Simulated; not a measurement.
**Li3PS4: a single-point run**

Aim: the field gradients at the nuclei of Li3PS4, from a sound single-point run.

Program: an electronic-structure code. Level of theory: DFT, PBE, plane-wave PAW, default files, scalar-relativistic. These are calculated values, not measurements.

## (1) The starting structure

The structure is orthorhombic, space group Pnma (No. 62). The conventional cell has a = 13.348 Å, b = 7.863 Å, c = 6.111 Å, α = 90.00°, β = 90.00°, γ = 90.00°. Li (site symmetry 1) has 4 S at 2.36 to 2.48 Å as nearest neighbours. Li (site symmetry m) has 4 S at 2.39 to 2.58 Å as nearest neighbours. P (site symmetry m) has 4 S at 2.04 to 2.05 Å as nearest neighbours. Around S (site symmetry m) lie 1 P at 2.05 Å and 3 Li at 2.36 to 2.39 Å. S (site symmetry 1) has 1 P at 2.04 Å and 3 Li at 2.44 to 2.58 Å as nearest neighbours. S (site symmetry m) is surrounded by 1 P at 2.04 Å and 3 Li at 2.41 to 2.58 Å.

As a file:

```cif
data_structure
_symmetry_space_group_name_H-M 'P 1'
_symmetry_Int_Tables_number 1
_cell_length_a 13.3479
_cell_length_b 7.8625
_cell_length_c 6.1114
_cell_angle_alpha 90.000
_cell_angle_beta 90.000
_cell_angle_gamma 90.000
_cell_volume 641.38
loop_
_atom_site_label
_atom_site_type_symbol
_atom_site_fract_x
_atom_site_fract_y
_atom_site_fract_z
_atom_site_occupancy
Li1 Li 0.84134 0.50457 0.70359 1
Li2 Li 0.65866 0.49543 0.20359 1
Li3 Li 0.15866 0.00457 0.29641 1
Li4 Li 0.34134 0.99543 0.79641 1
Li5 Li 0.15866 0.49543 0.29641 1
Li6 Li 0.34134 0.50457 0.79641 1
Li7 Li 0.84134 0.99543 0.70359 1
Li8 Li 0.65866 0.00457 0.20359 1
Li9 Li 0.57130 0.25000 0.78125 1
Li10 Li 0.92870 0.75000 0.28125 1
Li11 Li 0.42870 0.75000 0.21875 1
Li12 Li 0.07130 0.25000 0.71875 1
P1 P 0.59363 0.75000 0.69289 1
P2 P 0.09363 0.75000 0.80711 1
P3 P 0.40637 0.25000 0.30711 1
P4 P 0.90637 0.25000 0.19289 1
S1 S 0.40350 0.25000 0.64267 1
S2 S 0.66531 0.96351 0.80087 1
S3 S 0.09650 0.75000 0.14267 1
S4 S 0.59650 0.75000 0.35733 1
S5 S 0.66531 0.53649 0.80087 1
S6 S 0.83469 0.03649 0.30087 1
S7 S 0.33469 0.46351 0.19913 1
S8 S 0.16531 0.53649 0.69913 1
S9 S 0.33469 0.03649 0.19913 1
S10 S 0.16531 0.96351 0.69913 1
S11 S 0.44893 0.75000 0.79821 1
S12 S 0.83469 0.46351 0.30087 1
S13 S 0.94893 0.75000 0.70179 1
S14 S 0.55107 0.25000 0.20179 1
S15 S 0.05107 0.25000 0.29821 1
S16 S 0.90350 0.25000 0.85733 1
```

## (2) The run

Contents of input.yaml:

```yaml
crystal:
  lattice:
    - [13.34790049, 0.0, 0.0]
    - [0.0, 7.86250837, 0.0]
    - [0.0, 0.0, 6.11139853]
  atoms:
    - { symbol: Li, position: [0.84134185, 0.50456735, 0.70359379] }
    - { symbol: Li, position: [0.65865815, 0.49543265, 0.20359379] }
    - { symbol: Li, position: [0.15865815, 0.00456735, 0.29640621] }
    - { symbol: Li, position: [0.34134185, 0.99543265, 0.79640621] }
    - { symbol: Li, position: [0.15865815, 0.49543265, 0.29640621] }
    - { symbol: Li, position: [0.34134185, 0.50456735, 0.79640621] }
    - { symbol: Li, position: [0.84134185, 0.99543265, 0.70359379] }
    - { symbol: Li, position: [0.65865815, 0.00456735, 0.20359379] }
    - { symbol: Li, position: [0.57130366, 0.25, 0.78125374] }
    - { symbol: Li, position: [0.92869634, 0.75, 0.28125374] }
    - { symbol: Li, position: [0.42869634, 0.75, 0.21874626] }
    - { symbol: Li, position: [0.07130366, 0.25, 0.71874626] }
    - { symbol: P, position: [0.59363182, 0.75, 0.69289412] }
    - { symbol: P, position: [0.09363182, 0.75, 0.80710588] }
    - { symbol: P, position: [0.40636818, 0.25, 0.30710588] }
    - { symbol: P, position: [0.90636818, 0.25, 0.19289412] }
    - { symbol: S, position: [0.40350303, 0.25, 0.64266806] }
    - { symbol: S, position: [0.66530701, 0.96350701, 0.80086663] }
    - { symbol: S, position: [0.09649697, 0.75, 0.14266806] }
    - { symbol: S, position: [0.59649697, 0.75, 0.35733194] }
    - { symbol: S, position: [0.66530701, 0.53649299, 0.80086663] }
    - { symbol: S, position: [0.83469299, 0.03649299, 0.30086663] }
    - { symbol: S, position: [0.33469299, 0.46350701, 0.19913337] }
    - { symbol: S, position: [0.16530701, 0.53649299, 0.69913337] }
    - { symbol: S, position: [0.33469299, 0.03649299, 0.19913337] }
    - { symbol: S, position: [0.16530701, 0.96350701, 0.69913337] }
    - { symbol: S, position: [0.44892906, 0.75, 0.79821352] }
    - { symbol: S, position: [0.83469299, 0.46350701, 0.30086663] }
    - { symbol: S, position: [0.94892906, 0.75, 0.70178648] }
    - { symbol: S, position: [0.55107094, 0.25, 0.20178648] }
    - { symbol: S, position: [0.05107094, 0.25, 0.29821352] }
    - { symbol: S, position: [0.90350303, 0.25, 0.85733194] }
kpoints:
  mp_grid: { grid: [2, 3, 6] }
scf:
  occupations: { method: fermi_dirac, width: 0.02 }
  max_iter: 60
hamiltonian:
  xc: pbe
  pseudopotentials: { kind: paw }
output:
  forces: true
  stress: true
  populations: true
  efg:
    quadrupole_moments_barn: { Li: -0.0401, S: -0.0694 }
    contact_densities: true
```

Launch:

```
$ dft run input.yaml --threads 1 --pin off --max-ram 2560MiB --backend cpu --events-out ev --progress --plain --runs-dir out
```

The program printed:

```text
Warning: RAYON_NUM_THREADS=1 ignored (pool sized by the plan → 1); use --threads N
Engine: dft, x86_64-unknown-linux-gnu
Pseudopotentials: kind: paw
Pseudopotential: Li, paw, valence charge 3, recommended cutoff 420 eV (normal), Li.paw
Pseudopotential: P, paw, valence charge 5, recommended cutoff 420 eV (normal), P.paw
Pseudopotential: S, paw, valence charge 6, recommended cutoff 420 eV (normal), S.paw
Functional definition: PBE
  parameter kappa = 0.804
  parameter beta = 0.06672455060314922
  exchange = pbe_x(kappa = kappa, mu = beta*pi^2/3)
  correlation = pbe_c(beta = beta)
Crystal: 32 atoms, lattice volume = 641.379 Å³
Basis set: ecut = 420 eV, 12527 PW (Γ), exchange–correlation on 180×108×90 points (8 copies of the dense FFT grid, shifted against one another)
Bands: 108, of which v1, the nominal top of the filled ones, is band 76 counted from 1 (75 counted from 0)
Symmetry: 8 space group operations
Space group: Pnma (ITA 62), of the structure as read, at distance tolerance 8.6e-5 Å
k-points: 16 of 36
Non-local potential: Li, projectors of the file, l = 0: 3, l = 1: 2, l = 2: 1
Non-local potential: P, projectors of the file, l = 0: 2, l = 1: 2, l = 2: 2
Non-local potential: S, projectors of the file, l = 0: 2, l = 1: 2, l = 2: 2
PAW form: soft (Blöchl's): semilocal exchange-correlation on the pseudo side does not see the compensation charge
PAW one-centre angular grid: Li, 110 points (default); XC on 64 Gauss nodes
PAW one-centre angular grid: P, 110 points (default); XC on 64 Gauss nodes
PAW one-centre angular grid: S, 110 points (default); XC on 64 Gauss nodes
Initial density: superposition of atomic densities (neutral atoms: chi_scale 0, normalization atom), corrected by the library's trained network
Initial wavefunctions: pseudopotential atomic-orbital guess
Functional: x = pbe(κ = 0.804, μ = 0.2195149727645171), c = pbe(β = 0.06672455060314922)
SCF iter   1: F=—  HF=-19941.675913 eV  |F-HF|=—  |Δ(HF+E_count)|=         —  Δρ=9.68e-4  dr2=6.39e-3  ethr=1.77e-3  ⟨swp⟩=7.9  Hψ=8721  notcnv=0  defer=225
preconditioner: auto → Resta (q_TF=auto, 2.146 Å⁻¹)  ε∞=3.5  [insulator: Δε(μ)=2.449 eV  Ē_g=10.479 eV  σ=0.020 eV  W_gap=1.00  n_scr=112 (ndim 8)  ℏωp=16.6 eV  f_vac=0.020  D(μ)=0.00/eV (n_scr^D=0)  ε∞_Penn≈3.5]
SCF iter   2: F=—  HF=-19941.664625 eV  |F-HF|=—  |Δ(HF+E_count)|=   1.13e-2  Δρ=5.41e-4  dr2=1.92e-3  ethr=4.21e-6  ⟨swp⟩=3.0  Hψ=3688  notcnv=0  defer=411
SCF iter   3: F=—  HF=-19941.667389 eV  |F-HF|=—  |Δ(HF+E_count)|=   2.76e-3  Δρ=1.73e-4  dr2=4.49e-4  ethr=1.27e-6  ⟨swp⟩=2.1  Hψ=2399  notcnv=0  defer=411
SCF iter   4: F=—  HF=-19941.667376 eV  |F-HF|=—  |Δ(HF+E_count)|=   1.30e-5  Δρ=6.26e-5  dr2=4.14e-5  ethr=2.96e-7  ⟨swp⟩=2.0  Hψ=2004  notcnv=0  defer=411
SCF iter   5: F=—  HF=-19941.667783 eV  |F-HF|=—  |Δ(HF+E_count)|=   4.06e-4  Δρ=1.73e-5  dr2=3.67e-6  ethr=2.72e-8  ⟨swp⟩=2.0  Hψ=2261  notcnv=0  defer=411
SCF iter   6: F=—  HF=-19941.667790 eV  |F-HF|=—  |Δ(HF+E_count)|=   7.02e-6  Δρ=5.15e-6  dr2=3.83e-7  ethr=2.41e-9  ⟨swp⟩=3.1  Hψ=2658  notcnv=0  defer=411
SCF iter   7: F=-19941.667790 eV  HF=-19941.667790 eV  |F-HF|=1.70e-8  |Δ(HF+E_count)|=   2.44e-7  Δρ=1.66e-6  dr2=2.68e-8  ethr=6.58e-11  ⟨swp⟩=15.8  Hψ=11540  notcnv=0
SCF 1 converged in 7 iterations: F = -19941.667790 eV  dr2 = 2.68e-8
SCF converged after 7 iterations
Free energy (F): -19941.667790 eV
Harris-Foulkes:  -19941.667790 eV  (|F-HF|=1.70e-8)
Internal energy: -19941.667790 eV  (E = F + TS)
E sigma→0 (E₀):  -19941.667790 eV
Fermi energy:    3.824460 eV
--- Per-component energies (eV) ---
  E_band       = -1320.617402
  E_kinetic    = 2286.273310
  E_local      = -4640.305137  (includes V_loc(G=0)·N_el)
  E_nonlocal   = 185.226071
  E_hartree    = 1468.134675
  E_xc         = -1942.587068
  E_vxc        = -1825.622962  (∫ρ·V_xc dr)
  E_paw        = -12134.900077  (= ΣΔE_a)
  E_vpaw       = -262.457665  (= ΣTr[D̂ρ^β])
  E_aug_tail   = 0.000188  (compensation charges beyond the density's cutoff)
  E_ewald      = -5163.509752
  E_smearing   = -0.000000  (= −TS)
  E_closure    = -0.000000  (closes the sum)
  Σ components = -19941.667790   (vs F -19941.667790, Δ=0.00e0)
--- Forces (eV/Å), atoms counted from 1 ---
  atom   1  Li     0.00813534    -0.02259693    -0.00236199
  atom   2  Li    -0.00813534     0.02259693    -0.00236199
  atom   3  Li    -0.00813534    -0.02259693     0.00236199
  atom   4  Li     0.00813534     0.02259693     0.00236199
  atom   5  Li    -0.00813534     0.02259693     0.00236199
  atom   6  Li     0.00813534    -0.02259693     0.00236199
  atom   7  Li     0.00813534     0.02259693    -0.00236199
  atom   8  Li    -0.00813534    -0.02259693    -0.00236199
  atom   9  Li    -0.02217195     0.00000000    -0.00346221
  atom  10  Li     0.02217195     0.00000000    -0.00346221
  atom  11  Li     0.02217195     0.00000000     0.00346221
  atom  12  Li    -0.02217195     0.00000000     0.00346221
  atom  13  P      0.00236620     0.00000000     0.00936937
  atom  14  P      0.00236620     0.00000000    -0.00936937
  atom  15  P     -0.00236620     0.00000000    -0.00936937
  atom  16  P     -0.00236620     0.00000000     0.00936937
  atom  17  S     -0.00601675     0.00000000     0.33337531
  atom  18  S      0.16134151     0.29546166     0.10125132
  atom  19  S      0.00601675     0.00000000     0.33337531
  atom  20  S      0.00601675     0.00000000    -0.33337531
  atom  21  S      0.16134151    -0.29546166     0.10125132
  atom  22  S     -0.16134151    -0.29546166     0.10125132
  atom  23  S     -0.16134151     0.29546166    -0.10125132
  atom  24  S      0.16134151    -0.29546166    -0.10125132
  atom  25  S     -0.16134151    -0.29546166    -0.10125132
  atom  26  S      0.16134151     0.29546166    -0.10125132
  atom  27  S     -0.33328425     0.00000000     0.12975093
  atom  28  S     -0.16134151     0.29546166     0.10125132
  atom  29  S     -0.33328425     0.00000000    -0.12975093
  atom  30  S      0.33328425     0.00000000    -0.12975093
  atom  31  S      0.33328425     0.00000000     0.12975093
  atom  32  S     -0.00601675     0.00000000    -0.33337531
  max |Σ_I F_I| component: 1.12e-16 eV/Å
--- Stress (GPa, compression-positive) ---
        1.510094      -0.000000      -0.000000
       -0.000000       1.498194      -0.000000
       -0.000000      -0.000000       1.482710
  P = ⅓ Tr σ = 1.4970 GPa (14.970 kbar)
--- PAW observables at the nuclei: V_zz in 10²¹ V/m², potentials from the cell's mean, atoms counted from 1 ---
  atom   1  Li V_zz =    -0.047426   η = 0.4953   by run symmetry: allowed   C_q = +0.0460 MHz
            electrostatic potential = -165.674432 V   contact ρ = 94.485729 e/Å³
  atom   2  Li V_zz =    -0.047426   η = 0.4953   by run symmetry: allowed   C_q = +0.0460 MHz
            electrostatic potential = -165.674432 V   contact ρ = 94.485729 e/Å³
  atom   3  Li V_zz =    -0.047426   η = 0.4953   by run symmetry: allowed   C_q = +0.0460 MHz
            electrostatic potential = -165.674432 V   contact ρ = 94.485729 e/Å³
  atom   4  Li V_zz =    -0.047426   η = 0.4953   by run symmetry: allowed   C_q = +0.0460 MHz
            electrostatic potential = -165.674432 V   contact ρ = 94.485729 e/Å³
  atom   5  Li V_zz =    -0.047426   η = 0.4953   by run symmetry: allowed   C_q = +0.0460 MHz
            electrostatic potential = -165.674432 V   contact ρ = 94.485729 e/Å³
  atom   6  Li V_zz =    -0.047426   η = 0.4953   by run symmetry: allowed   C_q = +0.0460 MHz
            electrostatic potential = -165.674432 V   contact ρ = 94.485729 e/Å³
  atom   7  Li V_zz =    -0.047426   η = 0.4953   by run symmetry: allowed   C_q = +0.0460 MHz
            electrostatic potential = -165.674432 V   contact ρ = 94.485729 e/Å³
  atom   8  Li V_zz =    -0.047426   η = 0.4953   by run symmetry: allowed   C_q = +0.0460 MHz
            electrostatic potential = -165.674432 V   contact ρ = 94.485729 e/Å³
  atom   9  Li V_zz =    +0.072338   η = 0.3985   by run symmetry: allowed   C_q = -0.0701 MHz
            electrostatic potential = -165.117425 V   contact ρ = 94.384071 e/Å³
  atom  10  Li V_zz =    +0.072338   η = 0.3985   by run symmetry: allowed   C_q = -0.0701 MHz
            electrostatic potential = -165.117425 V   contact ρ = 94.384071 e/Å³
  atom  11  Li V_zz =    +0.072338   η = 0.3985   by run symmetry: allowed   C_q = -0.0701 MHz
            electrostatic potential = -165.117425 V   contact ρ = 94.384071 e/Å³
  atom  12  Li V_zz =    +0.072338   η = 0.3985   by run symmetry: allowed   C_q = -0.0701 MHz
            electrostatic potential = -165.117425 V   contact ρ = 94.384071 e/Å³
  atom  13  P  V_zz =    -0.236925   η = 0.5221   by run symmetry: allowed
            electrostatic potential = -1486.405361 V   contact ρ = 16015.907798 e/Å³
  atom  14  P  V_zz =    -0.236925   η = 0.5221   by run symmetry: allowed
            electrostatic potential = -1486.405361 V   contact ρ = 16015.907798 e/Å³
  atom  15  P  V_zz =    -0.236925   η = 0.5221   by run symmetry: allowed
            electrostatic potential = -1486.405361 V   contact ρ = 16015.907798 e/Å³
  atom  16  P  V_zz =    -0.236925   η = 0.5221   by run symmetry: allowed
            electrostatic potential = -1486.405361 V   contact ρ = 16015.907798 e/Å³
  atom  17  S  V_zz =   +19.796786   η = 0.0430   by run symmetry: allowed   C_q = -33.2207 MHz
            electrostatic potential = -1629.524873 V   contact ρ = 19766.076401 e/Å³
  atom  18  S  V_zz =   +19.858902   η = 0.0475   by run symmetry: allowed   C_q = -33.3249 MHz
            electrostatic potential = -1629.489042 V   contact ρ = 19766.497612 e/Å³
  atom  19  S  V_zz =   +19.796786   η = 0.0430   by run symmetry: allowed   C_q = -33.2207 MHz
            electrostatic potential = -1629.524873 V   contact ρ = 19766.076401 e/Å³
  atom  20  S  V_zz =   +19.796786   η = 0.0430   by run symmetry: allowed   C_q = -33.2207 MHz
            electrostatic potential = -1629.524873 V   contact ρ = 19766.076401 e/Å³
  atom  21  S  V_zz =   +19.858902   η = 0.0475   by run symmetry: allowed   C_q = -33.3249 MHz
            electrostatic potential = -1629.489042 V   contact ρ = 19766.497612 e/Å³
  atom  22  S  V_zz =   +19.858902   η = 0.0475   by run symmetry: allowed   C_q = -33.3249 MHz
            electrostatic potential = -1629.489042 V   contact ρ = 19766.497612 e/Å³
  atom  23  S  V_zz =   +19.858902   η = 0.0475   by run symmetry: allowed   C_q = -33.3249 MHz
            electrostatic potential = -1629.489042 V   contact ρ = 19766.497612 e/Å³
  atom  24  S  V_zz =   +19.858902   η = 0.0475   by run symmetry: allowed   C_q = -33.3249 MHz
            electrostatic potential = -1629.489042 V   contact ρ = 19766.497612 e/Å³
  atom  25  S  V_zz =   +19.858902   η = 0.0475   by run symmetry: allowed   C_q = -33.3249 MHz
            electrostatic potential = -1629.489042 V   contact ρ = 19766.497612 e/Å³
  atom  26  S  V_zz =   +19.858902   η = 0.0475   by run symmetry: allowed   C_q = -33.3249 MHz
            electrostatic potential = -1629.489042 V   contact ρ = 19766.497612 e/Å³
  atom  27  S  V_zz =   +19.821228   η = 0.0681   by run symmetry: allowed   C_q = -33.2617 MHz
            electrostatic potential = -1629.540921 V   contact ρ = 19765.836426 e/Å³
  atom  28  S  V_zz =   +19.858902   η = 0.0475   by run symmetry: allowed   C_q = -33.3249 MHz
            electrostatic potential = -1629.489042 V   contact ρ = 19766.497612 e/Å³
  atom  29  S  V_zz =   +19.821228   η = 0.0681   by run symmetry: allowed   C_q = -33.2617 MHz
            electrostatic potential = -1629.540921 V   contact ρ = 19765.836426 e/Å³
  atom  30  S  V_zz =   +19.821228   η = 0.0681   by run symmetry: allowed   C_q = -33.2617 MHz
            electrostatic potential = -1629.540921 V   contact ρ = 19765.836426 e/Å³
  atom  31  S  V_zz =   +19.821228   η = 0.0681   by run symmetry: allowed   C_q = -33.2617 MHz
            electrostatic potential = -1629.540921 V   contact ρ = 19765.836426 e/Å³
  atom  32  S  V_zz =   +19.796786   η = 0.0430   by run symmetry: allowed   C_q = -33.2207 MHz
            electrostatic potential = -1629.524873 V   contact ρ = 19766.076401 e/Å³
--- Band table (eV; the first three rows and the last of 16) ---
[... 4 lines left out ...]
--- Löwdin populations: 32 sites ---
  site symbol       q [e]
     0     Li      2.3626
     1     Li      2.3626
     2     Li      2.3626
     3     Li      2.3626
     4     Li      2.3626
     5     Li      2.3626
     6     Li      2.3626
     7     Li      2.3626
     8     Li      2.3424
     9     Li      2.3424
    10     Li      2.3424
    11     Li      2.3424
    12      P      4.0189
    13      P      4.0189
    14      P      4.0189
    15      P      4.0189
    16      S      6.6158
    17      S      6.5876
    18      S      6.6158
    19      S      6.6158
    20      S      6.5876
    21      S      6.5876
    22      S      6.5876
    23      S      6.5876
    24      S      6.5876
    25      S      6.5876
    26      S      6.6074
    27      S      6.5876
    28      S      6.6074
    29      S      6.6074
    30      S      6.6074
    31      S      6.6158
  spilling = 0.013556 (of n_electrons = 152.000000)
```

Wall time 56 s (1 thread of Intel Xeon 6975P-C (Granite Rapids), shared host); peak memory 1.4 GiB.

## (3) Checking the result

The run converged and reported no error. Convergence says nothing about whether the input makes sense.

Look at the input: kpoints.mp_grid.grid is [2, 3, 6]. The risk: uneven k-mesh. It still converged here, which does not make the setting sound.

To check: set kpoints.mp_grid.grid to [2, 4, 5].

## (4) Second run, to compare

Other changes include scf.max_iter.

Edit input.yaml of step 2 so:

```diff
@@ -39,6 +39,5 @@
 kpoints:
-  mp_grid: { grid: [2, 3, 6] }
+  mp_grid: { grid: [2, 4, 5] }
 scf:
   occupations: { method: fermi_dirac, width: 0.02 }
-  max_iter: 60
 hamiltonian:
```

Launch:

```
$ dft run input.yaml --threads 1 --pin off --max-ram 2560MiB --backend cpu --events-out ev --progress --plain --runs-dir out
```

Excerpt of the output:

```text
[...]
Basis set: ecut = 420 eV, 12527 PW (Γ), exchange–correlation on 180×108×90 points (8 copies of the dense FFT grid, shifted against one another)
[...]
k-points: 18 of 40
[...]
SCF iter   1: F=—  HF=-19941.676557 eV  |F-HF|=—  |Δ(HF+E_count)|=         —  Δρ=9.66e-4  dr2=6.20e-3  ethr=1.77e-3  ⟨swp⟩=7.9  Hψ=9740  notcnv=0  defer=258
preconditioner: auto → Resta (q_TF=auto, 2.146 Å⁻¹)  ε∞=3.5  [insulator: Δε(μ)=2.456 eV  Ē_g=10.480 eV  σ=0.020 eV  W_gap=1.00  n_scr=112 (ndim 8)  ℏωp=16.6 eV  f_vac=0.020  D(μ)=0.00/eV (n_scr^D=0)  ε∞_Penn≈3.5]
SCF iter   2: F=—  HF=-19941.664905 eV  |F-HF|=—  |Δ(HF+E_count)|=   1.17e-2  Δρ=5.44e-4  dr2=2.02e-3  ethr=4.08e-6  ⟨swp⟩=3.1  Hψ=4261  notcnv=0  defer=459
[...]
SCF iter   6: F=—  HF=-19941.668038 eV  |F-HF|=—  |Δ(HF+E_count)|=   8.05e-6  Δρ=5.78e-6  dr2=4.82e-7  ethr=2.88e-9  ⟨swp⟩=2.9  Hψ=3049  notcnv=0  defer=459
SCF iter   7: F=-19941.668039 eV  HF=-19941.668039 eV  |F-HF|=1.06e-8  |Δ(HF+E_count)|=   3.32e-7  Δρ=2.02e-6  dr2=4.18e-8  ethr=6.58e-11  ⟨swp⟩=16.2  Hψ=12673  notcnv=0
[...]
SCF converged after 7 iterations
Free energy (F): -19941.668039 eV
[...]
E sigma→0 (E₀):  -19941.668039 eV
Fermi energy:    3.830867 eV
[...]
  P = ⅓ Tr σ = 1.4969 GPa (14.969 kbar)
[...]
```

Wall time 63 s (1 thread of Intel Xeon 6975P-C (Granite Rapids), shared host); peak memory 1.4 GiB.

Site by site (atoms counted from 1):

```tsv
site	atoms	first shell	V_zz (10²¹ V/m²)	η	C_Q (MHz)
Li1	1, 2, 3, 4, …	4 S at 2.36–2.48 Å	-0.047	0.50	0.046 (⁷Li)
Li9	9, 10, 11, 12	4 S at 2.39–2.58 Å	0.072	0.40	-0.070 (⁷Li)
P	13, 14, 15, 16	4 S at 2.04–2.05 Å	-0.24	0.52	–
S17	17, 19, 20, 32	1 P at 2.05 Å, 3 Li at 2.36–2.39 Å	19.80	0.04	-33.2 (³³S)
S18	18, 21, 22, 23, …	1 P at 2.04 Å, 2 Li at 2.44–2.48 Å; also 1 Li at 2.58 Å	19.86	0.05	-33.3 (³³S)
S27	27, 29, 30, 31	1 P at 2.04 Å, 2 Li at 2.41 Å; also 1 Li at 2.58 Å	19.82	0.07	-33.3 (³³S)
```

C_Q = eQV_zz/h, which is 24.18 MHz for Q = 1 b and V_zz = 10²¹ V/m²; η = (V_xx − V_yy)/V_zz. Q values from Pyykkö, Mol. Phys. 116, 1328 (2018). A dash under C_Q marks elements without a common quadrupolar isotope.

| run | ending | energy change | pressure (GPa) | gap (eV) | force (eV/Å) | cycles | time |
| --- | --- | --- | --- | --- | --- | --- | --- |
| first try | converged | 0.0 meV/atom | 1.5 | 2.46 | 0.36 | 7 | 56 s |
| second try | converged | 0 | 1.5 | 2.47 | 0.36 | 7 | 63 s |

## (5) Results

```
                           quantity                     value
                          first try   converged, 7 SCF cycles
                 setting under test    mp_grid.grid [2, 3, 6]
                         second try   converged, 7 SCF cycles
energy (zero set by the potentials)            -19941.6680 eV
                           pressure                  1.50 GPa
                    gap on the mesh                   2.47 eV
                      largest force                0.358 eV/Å
               largest V_zz in size  19.86 × 10²¹ V/m² at S18
```

**Reading.** Both runs end at the same energy: the doubtful setting did not spoil the result here. The largest force in the second run is 0.358 eV/Å, so the atoms are not at their relaxed places.

These are semilocal Kohn-Sham gaps, which aren't the measured quantity. Such gaps usually fall short of the measured ones.
